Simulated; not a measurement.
# Si₄GeH₁₂: single points with varied inputs

How do the results and run time of Si₄GeH₁₂ respond when the settings are drawn wide?

Method: the settings change from run to run; program: unnamed code, Gaussian basis.

**1. The geometry**

An earlier PBE0-D4 in a triple-zeta def2 set relaxation fixed the geometry.

SMILES `[SiH3][Ge]([SiH3])([SiH3])[SiH3]`, 17 atoms, charge 0, spin multiplicity 1.

Atoms are counted from 1 here; the program's logs count them from 0.

Bond lengths: Si1–Ge2 2.378 Å, Si1–H6 1.487 Å, Si1–H7 1.487 Å, Si1–H8 1.487 Å, Ge2–Si3 2.378 Å, Ge2–Si4 2.377 Å, Ge2–Si5 2.378 Å, Si3–H9 1.487 Å, Si3–H10 1.487 Å, Si3–H11 1.487 Å, Si4–H12 1.487 Å, Si4–H13 1.487 Å, Si4–H14 1.487 Å, Si5–H15 1.487 Å, Si5–H16 1.487 Å, Si5–H17 1.487 Å. Angles: Ge2–Si1–H6 110.1°, Ge2–Si1–H7 110.2°, Ge2–Si1–H8 110.2°, H6–Si1–H7 108.8°, H6–Si1–H8 108.8°, H7–Si1–H8 108.8°, Si1–Ge2–Si3 109.5°, Si1–Ge2–Si4 109.6°, Si1–Ge2–Si5 109.4°, Si3–Ge2–Si4 109.7°, Si3–Ge2–Si5 109.3°, Si4–Ge2–Si5 109.3°, Ge2–Si3–H9 110.1°, Ge2–Si3–H10 110.0°, Ge2–Si3–H11 110.2°, H9–Si3–H10 108.8°, H9–Si3–H11 108.8°, H10–Si3–H11 108.8° and more.

**2. HF/cc-pVTZ**

This run has unrestricted orbitals, atoms shaken by 0.03 Å, finite nuclei.

in.yaml reads:

```yaml
crystal:
  periodic: [false, false, false]
  atoms:
    - {symbol: Si, position_ang: [-0.346585, 1.236326, -1.971951]}
    - {symbol: Ge, position_ang: [-0.032300, 0.044201, 0.049117]}
    - {symbol: Si, position_ang: [2.286520, 0.207163, 0.654772]}
    - {symbol: Si, position_ang: [-0.489568, -2.260578, -0.393742]}
    - {symbol: Si, position_ang: [-1.389314, 0.875254, 1.726555]}
    - {symbol: H, position_ang: [-0.076837, 2.661258, -1.719426]}
    - {symbol: H, position_ang: [0.507320, 0.801321, -3.129578]}
    - {symbol: H, position_ang: [-1.756755, 1.129217, -2.430676]}
    - {symbol: H, position_ang: [2.497831, -0.524021, 1.954976]}
    - {symbol: H, position_ang: [2.529648, 1.652810, 0.887542]}
    - {symbol: H, position_ang: [3.216688, -0.313778, -0.376442]}
    - {symbol: H, position_ang: [-0.290565, -3.049863, 0.866590]}
    - {symbol: H, position_ang: [0.395925, -2.852573, -1.506101]}
    - {symbol: H, position_ang: [-1.858318, -2.461492, -0.805284]}
    - {symbol: H, position_ang: [-2.835472, 0.644720, 1.346421]}
    - {symbol: H, position_ang: [-1.178535, 0.076231, 2.996370]}
    - {symbol: H, position_ang: [-1.123655, 2.280270, 1.964176]}
basis:
  gaussian: {orbitals: cc-pVTZ, nuclear_model: gaussian}
magnetization: {spin_polarized: true, initial_magnetization: 0}
hamiltonian: {xc: {name: HF}}
```

Run with:

```bash
$ dft run in.yaml --threads 2 --pin off --events-out ev --progress --plain --max-ram 22528MiB --backend cuda --devices 0, --max-vram 18GiB
```

The program printed:

```text
Functional definition: HF
  name "HF"
  cite "Fock, Z. Phys. 61, 126 (1930) doi:10.1007/BF01340294"
  parent pbe
  exchange = exact_x
  correlation = 0
2607 factors; their error is unknown
mean field evaluation 1: about -88110.7020 eV, gradient 1.4e1 eV
mean field evaluation 2: about -88113.1945 eV, gradient 4.8e0 eV
mean field evaluation 4: about -88113.4964 eV, gradient 3.0e-1 eV
mean field evaluation 8: about -88115.0845 eV, gradient 9.3e-2 eV
mean field -88115.08453650 eV, -3238.1696301669 hartree, gradient 2.4e-5 eV, S^2 0.000000; 0 other end points of the search recorded, 0 dependent functions left out
reference -88115.08453650 eV, -3238.1696301669 hartree; 50, 50 occupied and 297, 297 virtual orbitals, 2607 factors
Total energy: -88115.08453650 eV, -3238.1696301669 hartree
```

Wall time 6 s (1 × H100 (card shared with other runs) with 2 threads of AMD EPYC 7R13, shared host).

⟨S²⟩ 0.000.

**3. revPBE0/6-31G***

Set apart from the defaults: coordinates scaled by 1.05, D4 dispersion.

in.yaml reads:

```yaml
crystal:
  periodic: [false, false, false]
  atoms:
    - {symbol: Si, position_ang: [-0.379622, 1.314270, -2.086565]}
    - {symbol: Ge, position_ang: [0.001155, -0.003069, -0.000447]}
    - {symbol: Si, position_ang: [2.382803, 0.232640, 0.709820]}
    - {symbol: Si, position_ang: [-0.516684, -2.408334, -0.422699]}
    - {symbol: Si, position_ang: [-1.489704, 0.859106, 1.807158]}
    - {symbol: H, position_ang: [-0.069346, 2.823403, -1.831151]}
    - {symbol: H, position_ang: [0.550487, 0.795760, -3.228911]}
    - {symbol: H, position_ang: [-1.865766, 1.177071, -2.546460]}
    - {symbol: H, position_ang: [2.635960, -0.579319, 2.019610]}
    - {symbol: H, position_ang: [2.715535, 1.734946, 0.977098]}
    - {symbol: H, position_ang: [3.335135, -0.302560, -0.406205]}
    - {symbol: H, position_ang: [-0.266546, -3.246598, 0.871011]}
    - {symbol: H, position_ang: [0.390768, -2.964004, -1.565758]}
    - {symbol: H, position_ang: [-2.011865, -2.568407, -0.844390]}
    - {symbol: H, position_ang: [-2.986514, 0.710124, 1.387196]}
    - {symbol: H, position_ang: [-1.255121, 0.056417, 3.126133]}
    - {symbol: H, position_ang: [-1.190522, 2.368026, 2.076668]}
basis:
  gaussian: {orbitals: "6-31G*"}
hamiltonian: {xc: {name: revPBE0}, dispersion: d4}
output: {forces: true}
```

Run with:

```bash
$ dft run in.yaml --threads 2 --pin off --events-out ev --progress --plain --max-ram 22528MiB --backend cpu
```

The program printed:

```text
Functional definition: revPBE0
  name "revPBE0"
  cite "Zhang & Yang, Phys. Rev. Lett. 80, 890 (1998) doi:10.1103/PhysRevLett.80.890"
  cite "Adamo & Barone, J. Chem. Phys. 110, 6158 (1999) doi:10.1063/1.478522"
  cite "Perdew, Burke & Ernzerhof, Phys. Rev. Lett. 77, 3865 (1996) doi:10.1103/PhysRevLett.77.3865"
  parameter a = 0.25
  parameter kappa = 1.245
  parameter beta = 0.06672455060314922
  exchange = (1 - a)*pbe_x(kappa = kappa, mu = beta*pi^2/3) + a*exact_x
  correlation = pbe_c(beta = beta)
1354 factors; integrals over basis functions are off by at most 8.6e-4 eV
mean field evaluation 1: about -88204.3528 eV, gradient 1.2e1 eV
mean field evaluation 2: about -88204.6189 eV, gradient 8.5e0 eV
mean field evaluation 4: about -88204.6826 eV, gradient 5.0e-1 eV
mean field evaluation 8: about -88204.8879 eV, gradient 1.1e-1 eV
mean field evaluation 16: about -88204.8879 eV, gradient 2.4e-5 eV
mean field -88204.88793407 eV, -3241.4698441567 hartree, gradient 2.4e-5 eV, S^2 0.000000; 0 other end points of the search recorded, 0 dependent functions left out
the calculation of the forces begins
reference -88204.88798995 eV, -3241.4698462101 hartree; 50, 50 occupied and 85, 85 virtual orbitals, 1354 factors
Total energy: -88205.91281424 eV, -3241.5075078084 hartree
Atom 0 at    -0.379622     1.314270    -2.086565 Å, force    -0.026365     0.095937    -0.147581 eV/Å
Atom 1 at     0.001155    -0.003069    -0.000447 Å, force    -0.004658     0.004564     0.003981 eV/Å
Atom 2 at     2.382803     0.232640     0.709820 Å, force     0.169104     0.019261     0.052564 eV/Å
Atom 3 at    -0.516684    -2.408334    -0.422699 Å, force    -0.039145    -0.171458    -0.028356 eV/Å
Atom 4 at    -1.489704     0.859106     1.807158 Å, force    -0.105324     0.061511     0.129266 eV/Å
Atom 5 at    -0.069346     2.823403    -1.831151 Å, force    -0.221536    -1.062738    -0.191002 eV/Å
Atom 6 at     0.550487     0.795760    -3.228911 Å, force    -0.660377     0.372568     0.799885 eV/Å
Atom 7 at    -1.865766     1.177071    -2.546460 Å, force     1.050747     0.102518     0.316772 eV/Å
Atom 8 at     2.635960    -0.579319     2.019610 Å, force    -0.168614     0.575691    -0.924786 eV/Å
Atom 9 at     2.715535     1.734946     0.977098 Å, force    -0.224429    -1.063213    -0.186154 eV/Å
Atom 10 at     3.335135    -0.302560    -0.406205 Å, force    -0.664828     0.379504     0.792995 eV/Å
Atom 11 at    -0.266546    -3.246598     0.871011 Å, force    -0.179245     0.582694    -0.918262 eV/Å
Atom 12 at     0.390768    -2.964004    -1.565758 Å, force    -0.644203     0.383660     0.807738 eV/Å
Atom 13 at    -2.011865    -2.568407    -0.844390 Å, force     1.057069     0.102397     0.296237 eV/Å
Atom 14 at    -2.986514     0.710124     1.387196 Å, force     1.053474     0.109505     0.305054 eV/Å
Atom 15 at    -1.255121     0.056417     3.126133 Å, force    -0.173044     0.572182    -0.925828 eV/Å
Atom 16 at    -1.190522     2.368026     2.076668 Å, force    -0.218627    -1.064581    -0.182522 eV/Å
Dipole moment:     0.001140    -0.001510    -0.001459 e Å
```

Wall time 5.5 s (2 threads of AMD EPYC 7R13, shared host).

Largest force 1.103 eV/Å, dipole 0.01 D.

**4. wB97X-V/def2-TZVP**

Options: multiplicity 3, density fitting with def2-universal-jkfit.

in.yaml reads:

```yaml
crystal:
  periodic: [false, false, false]
  atoms:
    - {symbol: Si, position_ang: [-0.361545, 1.251686, -1.987205]}
    - {symbol: Ge, position_ang: [0.001100, -0.002923, -0.000426]}
    - {symbol: Si, position_ang: [2.269336, 0.221562, 0.676019]}
    - {symbol: Si, position_ang: [-0.492080, -2.293651, -0.402570]}
    - {symbol: Si, position_ang: [-1.418766, 0.818196, 1.721103]}
    - {symbol: H, position_ang: [-0.066044, 2.688956, -1.743954]}
    - {symbol: H, position_ang: [0.524273, 0.757867, -3.075154]}
    - {symbol: H, position_ang: [-1.776920, 1.121020, -2.425200]}
    - {symbol: H, position_ang: [2.510438, -0.551732, 1.923438]}
    - {symbol: H, position_ang: [2.586224, 1.652329, 0.930569]}
    - {symbol: H, position_ang: [3.176319, -0.288152, -0.386862]}
    - {symbol: H, position_ang: [-0.253853, -3.091998, 0.829535]}
    - {symbol: H, position_ang: [0.372160, -2.822861, -1.491198]}
    - {symbol: H, position_ang: [-1.916062, -2.446102, -0.804181]}
    - {symbol: H, position_ang: [-2.844299, 0.676309, 1.321139]}
    - {symbol: H, position_ang: [-1.195353, 0.053731, 2.977269]}
    - {symbol: H, position_ang: [-1.133830, 2.255263, 1.977779]}
basis:
  gaussian: {orbitals: def2-TZVP, fitting: {mean_field: def2-universal-jkfit}}
magnetization: {spin_polarized: true, initial_magnetization: 2}
hamiltonian: {xc: {name: wB97X-V}}
output: {forces: true}
```

Same command.

The program printed:

```text
Functional definition: wB97X-V
  name "wB97X-V"
  cite "Mardirossian & Head-Gordon, Phys. Chem. Chem. Phys. 16, 9904 (2014) doi:10.1039/C3CP54374A"
  cite "Becke, J. Chem. Phys. 107, 8554 (1997) doi:10.1063/1.475007"
  cite "Vydrov & Van Voorhis, J. Chem. Phys. 133, 244103 (2010) doi:10.1063/1.3521275"
  parameter omega = 0.3/bohr
  parameter cx = 0.167
  parameter cx1 = 0.603
  parameter cx2 = 1.194
  parameter css0 = 0.556
  parameter css1 = -0.257
  parameter cos0 = 1.219
  parameter cos1 = -1.850
  parameter b = 6.0
  parameter c = 0.01
  exchange = spin_sum(e_x_unif_sr(omega)*poly(b97_u_x, 1 - cx, cx1, cx2)) + cx*exact_x_sr(omega) + exact_x_lr(omega)
  correlation = spin_sum(e_c_pw_same_spin*poly(b97_u_same, css0, css1))
      + integral(e_c_pw_opposite_spin*poly(b97_u_opposite, cos0, cos1)) + vv10(b, c)
994 factors; integrals over basis functions are off by at most 6.2e-1 eV
994 factors; integrals over basis functions are off by at most 5.8e-7 eV
mean field evaluation 1: about -88207.3664 eV, gradient 1.4e1 eV
mean field evaluation 2: about -88208.3921 eV, gradient 1.2e1 eV
mean field evaluation 4: about -88208.8721 eV, gradient 1.0e0 eV
mean field evaluation 8: about -88209.0679 eV, gradient 5.8e-1 eV
mean field evaluation 16: about -88209.2510 eV, gradient 9.6e-2 eV
mean field evaluation 32: about -88209.3304 eV, gradient 4.0e-5 eV
mean field -88209.33035139 eV, -3241.6330999820 hartree, gradient 3.4e-7 eV, S^2 2.005714; 6 other end points of the search recorded, 0 dependent functions left out
the calculation of the forces begins
reference -88209.33034902 eV, -3241.6330998951 hartree; 51, 49 occupied and 217, 219 virtual orbitals, 994 factors
Total energy: -88209.33034902 eV, -3241.6330998951 hartree
Atom 0 at    -0.361545     1.251686    -1.987205 Å, force    -0.170757     0.068110    -0.151394 eV/Å
Atom 1 at     0.001100    -0.002923    -0.000426 Å, force     0.607455     0.341499    -0.429560 eV/Å
Atom 2 at     2.269336     0.221562     0.676019 Å, force     0.143315    -0.055790     0.176740 eV/Å
Atom 3 at    -0.492080    -2.293651    -0.402570 Å, force    -0.238460    -1.388975    -0.298476 eV/Å
Atom 4 at    -1.418766     0.818196     1.721103 Å, force    -0.878225     0.627448     1.118472 eV/Å
Atom 5 at    -0.066044     2.688956    -1.743954 Å, force     0.014792    -0.055236     0.055117 eV/Å
Atom 6 at     0.524273     0.757867    -3.075154 Å, force     0.008580    -0.032135     0.080396 eV/Å
Atom 7 at    -1.776920     1.121020    -2.425200 Å, force     0.031881    -0.003134     0.016952 eV/Å
Atom 8 at     2.510438    -0.551732     1.923438 Å, force    -0.014312     0.015669    -0.031056 eV/Å
Atom 9 at     2.586224     1.652329     0.930569 Å, force    -0.068676    -0.023853    -0.031769 eV/Å
Atom 10 at     3.176319    -0.288152    -0.386862 Å, force    -0.087028     0.005355    -0.015413 eV/Å
Atom 11 at    -0.253853    -3.091998     0.829535 Å, force     0.147026     0.320686     0.032728 eV/Å
Atom 12 at     0.372160    -2.822861    -1.491198 Å, force     0.172481    -0.738767    -0.477227 eV/Å
Atom 13 at    -1.916062    -2.446102    -0.804181 Å, force     0.097108     0.337212    -0.021814 eV/Å
Atom 14 at    -2.844299     0.676309     1.321139 Å, force     0.216533    -0.051690    -0.292249 eV/Å
Atom 15 at    -1.195353     0.053731     2.977269 Å, force     0.270141    -0.072390    -0.239949 eV/Å
Atom 16 at    -1.133830     2.255263     1.977779 Å, force    -0.251855     0.705991     0.508504 eV/Å
Dipole moment:     0.112896     0.090693    -0.076656 e Å
```

Run time: 4.1 min. Hardware: 2 threads of AMD EPYC 7R13, shared host; peak memory 2.2 GiB.

Largest force 1.554 eV/Å, dipole 0.79 D, ⟨S²⟩ 2.006.

**5. r2SCAN/def2-mTZVPP**

This run has charge +1, multiplicity 2, atoms shaken by 0.03 Å, D4 dispersion, the search for lower states set to off.

in.yaml reads:

```yaml
crystal:
  periodic: [false, false, false]
  atoms:
    - {symbol: Si, position_ang: [-0.341688, 1.230244, -2.018443]}
    - {symbol: Ge, position_ang: [-0.012207, -0.018409, -0.026818]}
    - {symbol: Si, position_ang: [2.262634, 0.255135, 0.706922]}
    - {symbol: Si, position_ang: [-0.482896, -2.240098, -0.404482]}
    - {symbol: Si, position_ang: [-1.383182, 0.810948, 1.720973]}
    - {symbol: H, position_ang: [-0.021342, 2.669616, -1.734917]}
    - {symbol: H, position_ang: [0.521146, 0.764144, -3.086378]}
    - {symbol: H, position_ang: [-1.788622, 1.136113, -2.412879]}
    - {symbol: H, position_ang: [2.531875, -0.528397, 1.890128]}
    - {symbol: H, position_ang: [2.597726, 1.622760, 0.925218]}
    - {symbol: H, position_ang: [3.187972, -0.281129, -0.361509]}
    - {symbol: H, position_ang: [-0.327036, -3.054409, 0.786249]}
    - {symbol: H, position_ang: [0.393193, -2.820697, -1.494978]}
    - {symbol: H, position_ang: [-1.914709, -2.449197, -0.812211]}
    - {symbol: H, position_ang: [-2.854705, 0.656322, 1.306574]}
    - {symbol: H, position_ang: [-1.204810, 0.082595, 2.942097]}
    - {symbol: H, position_ang: [-1.123265, 2.262595, 2.017345]}
basis:
  gaussian: {orbitals: def2-mTZVPP}
total_charge: 1
magnetization: {spin_polarized: true, initial_magnetization: 1}
hamiltonian: {xc: {name: r2SCAN}, dispersion: d4}
scf: {lower_state_search: off}
```

Same command.

The program printed:

```text
Functional definition: r2SCAN
  name "r2SCAN"
  cite "Furness, Kaplan, Ning, Perdew & Sun, J. Phys. Chem. Lett. 11, 8208 (2020) doi:10.1021/acs.jpclett.0c02405"
  cite "Furness, Kaplan, Ning, Perdew & Sun, J. Phys. Chem. Lett. 11, 9248 (2020) doi:10.1021/acs.jpclett.0c03077"
  parent r2scan
  parameter k0 = 0.174
  parameter k1 = 0.065
  parameter a1 = 4.9479
  exchange = r2scan_x(k0 = k0, k1 = k1, a1 = a1)
  correlation = r2scan_c
these checks for a lower state are left out or cut short: stability, starts, cluster_reference, orbital_swaps, neighbouring_geometries, increment
2015 factors; their error is unknown
mean field evaluation 1: about -88210.8647 eV, gradient 1.7e1 eV
mean field evaluation 2: about -88210.6097 eV, gradient 1.7e1 eV
mean field evaluation 4: about -88212.4603 eV, gradient 2.3e0 eV
mean field evaluation 8: about -88212.5007 eV, gradient 2.6e-1 eV
mean field evaluation 16: about -88212.4555 eV, gradient 2.1e-3 eV
mean field -88212.45548275 eV, -3241.7479464414 hartree, gradient 8.3e-6 eV, S^2 0.755396; 0 other end points of the search recorded, 0 dependent functions left out
reference -88212.45550668 eV, -3241.7479473206 hartree; 50, 49 occupied and 154, 155 virtual orbitals, 2015 factors
Total energy: -88212.57563835 eV, -3241.7523620780 hartree
Checks for a lower state left out: stability, starts, cluster_reference, orbital_swaps, neighbouring_geometries, increment
```

It took 12 s on 2 threads of AMD EPYC 7R13, shared host.

⟨S²⟩ 0.755.

**6. BLYP/cc-pVDZ**

Options: the search for lower states set to light.

in.yaml reads:

```yaml
crystal:
  periodic: [false, false, false]
  atoms:
    - {symbol: Si, position_ang: [-0.361545, 1.251686, -1.987205]}
    - {symbol: Ge, position_ang: [0.001100, -0.002923, -0.000426]}
    - {symbol: Si, position_ang: [2.269336, 0.221562, 0.676019]}
    - {symbol: Si, position_ang: [-0.492080, -2.293651, -0.402570]}
    - {symbol: Si, position_ang: [-1.418766, 0.818196, 1.721103]}
    - {symbol: H, position_ang: [-0.066044, 2.688956, -1.743954]}
    - {symbol: H, position_ang: [0.524273, 0.757867, -3.075154]}
    - {symbol: H, position_ang: [-1.776920, 1.121020, -2.425200]}
    - {symbol: H, position_ang: [2.510438, -0.551732, 1.923438]}
    - {symbol: H, position_ang: [2.586224, 1.652329, 0.930569]}
    - {symbol: H, position_ang: [3.176319, -0.288152, -0.386862]}
    - {symbol: H, position_ang: [-0.253853, -3.091998, 0.829535]}
    - {symbol: H, position_ang: [0.372160, -2.822861, -1.491198]}
    - {symbol: H, position_ang: [-1.916062, -2.446102, -0.804181]}
    - {symbol: H, position_ang: [-2.844299, 0.676309, 1.321139]}
    - {symbol: H, position_ang: [-1.195353, 0.053731, 2.977269]}
    - {symbol: H, position_ang: [-1.133830, 2.255263, 1.977779]}
basis:
  gaussian: {orbitals: cc-pVDZ}
hamiltonian: {xc: {name: BLYP}}
scf: {lower_state_search: light}
```

Launched as before.

The program printed:

```text
Functional definition: BLYP
  name "BLYP"
  cite "Becke, Phys. Rev. A 38, 3098 (1988) doi:10.1103/PhysRevA.38.3098"
  cite "Lee, Yang & Parr, Phys. Rev. B 37, 785 (1988) doi:10.1103/PhysRevB.37.785"
  parameter beta = 0.0042
  parameter a = 0.04918
  parameter b = 0.132
  parameter c = 0.2533
  parameter d = 0.349
  exchange = b88_x(beta = beta)
  correlation = lyp_c(a = a, b = b, c = c, d = d)
2023 factors; their error is unknown
mean field evaluation 1: about -88220.5942 eV, gradient 2.3e1 eV
mean field evaluation 2: about -88222.3998 eV, gradient 1.3e1 eV
mean field evaluation 4: about -88223.0665 eV, gradient 9.7e-1 eV
mean field evaluation 8: about -88223.0231 eV, gradient 4.4e-2 eV
mean field -88223.02310138 eV, -3242.1362992627 hartree, gradient 4.9e-5 eV, S^2 0.000000; 0 other end points of the search recorded, 0 dependent functions left out
reference -88223.02360303 eV, -3242.1363176982 hartree; 50, 50 occupied and 109, 109 virtual orbitals, 2023 factors
Total energy: -88223.02360303 eV, -3242.1363176982 hartree
```

Wall time 5.5 s (2 threads of AMD EPYC 7R13, shared host).

**7. BLYP/6-31G***

This run has finite nuclei, D3(BJ) with three-body dispersion.

Edit in.yaml of step 6 so:

```diff
@@ -21,4 +21,3 @@
 basis:
-  gaussian: {orbitals: cc-pVDZ}
-hamiltonian: {xc: {name: BLYP}}
-scf: {lower_state_search: light}
+  gaussian: {orbitals: "6-31G*", nuclear_model: gaussian}
+hamiltonian: {xc: {name: BLYP}, dispersion: d3bjatm}
```

The command is unchanged.

The program printed:

```text
Functional definition: BLYP
  name "BLYP"
  cite "Becke, Phys. Rev. A 38, 3098 (1988) doi:10.1103/PhysRevA.38.3098"
  cite "Lee, Yang & Parr, Phys. Rev. B 37, 785 (1988) doi:10.1103/PhysRevB.37.785"
  parameter beta = 0.0042
  parameter a = 0.04918
  parameter b = 0.132
  parameter c = 0.2533
  parameter d = 0.349
  exchange = b88_x(beta = beta)
  correlation = lyp_c(a = a, b = b, c = c, d = d)
1723 factors; their error is unknown
mean field evaluation 1: about -88212.5877 eV, gradient 2.7e1 eV
mean field evaluation 2: about -88214.1631 eV, gradient 2.1e1 eV
mean field evaluation 4: about -88214.7872 eV, gradient 1.0e0 eV
mean field evaluation 8: about -88214.6425 eV, gradient 1.2e-1 eV
mean field -88214.64247256 eV, -3241.8283168342 hartree, gradient 1.6e-5 eV, S^2 0.000000; 0 other end points of the search recorded, 0 dependent functions left out
reference -88214.64296190 eV, -3241.8283348172 hartree; 50, 50 occupied and 85, 85 virtual orbitals, 1723 factors
Total energy: -88215.77755918 eV, -3241.8700304981 hartree
```

Wall time 4.1 s (2 threads of AMD EPYC 7R13, shared host).

(Continued in part 2 of 2.)
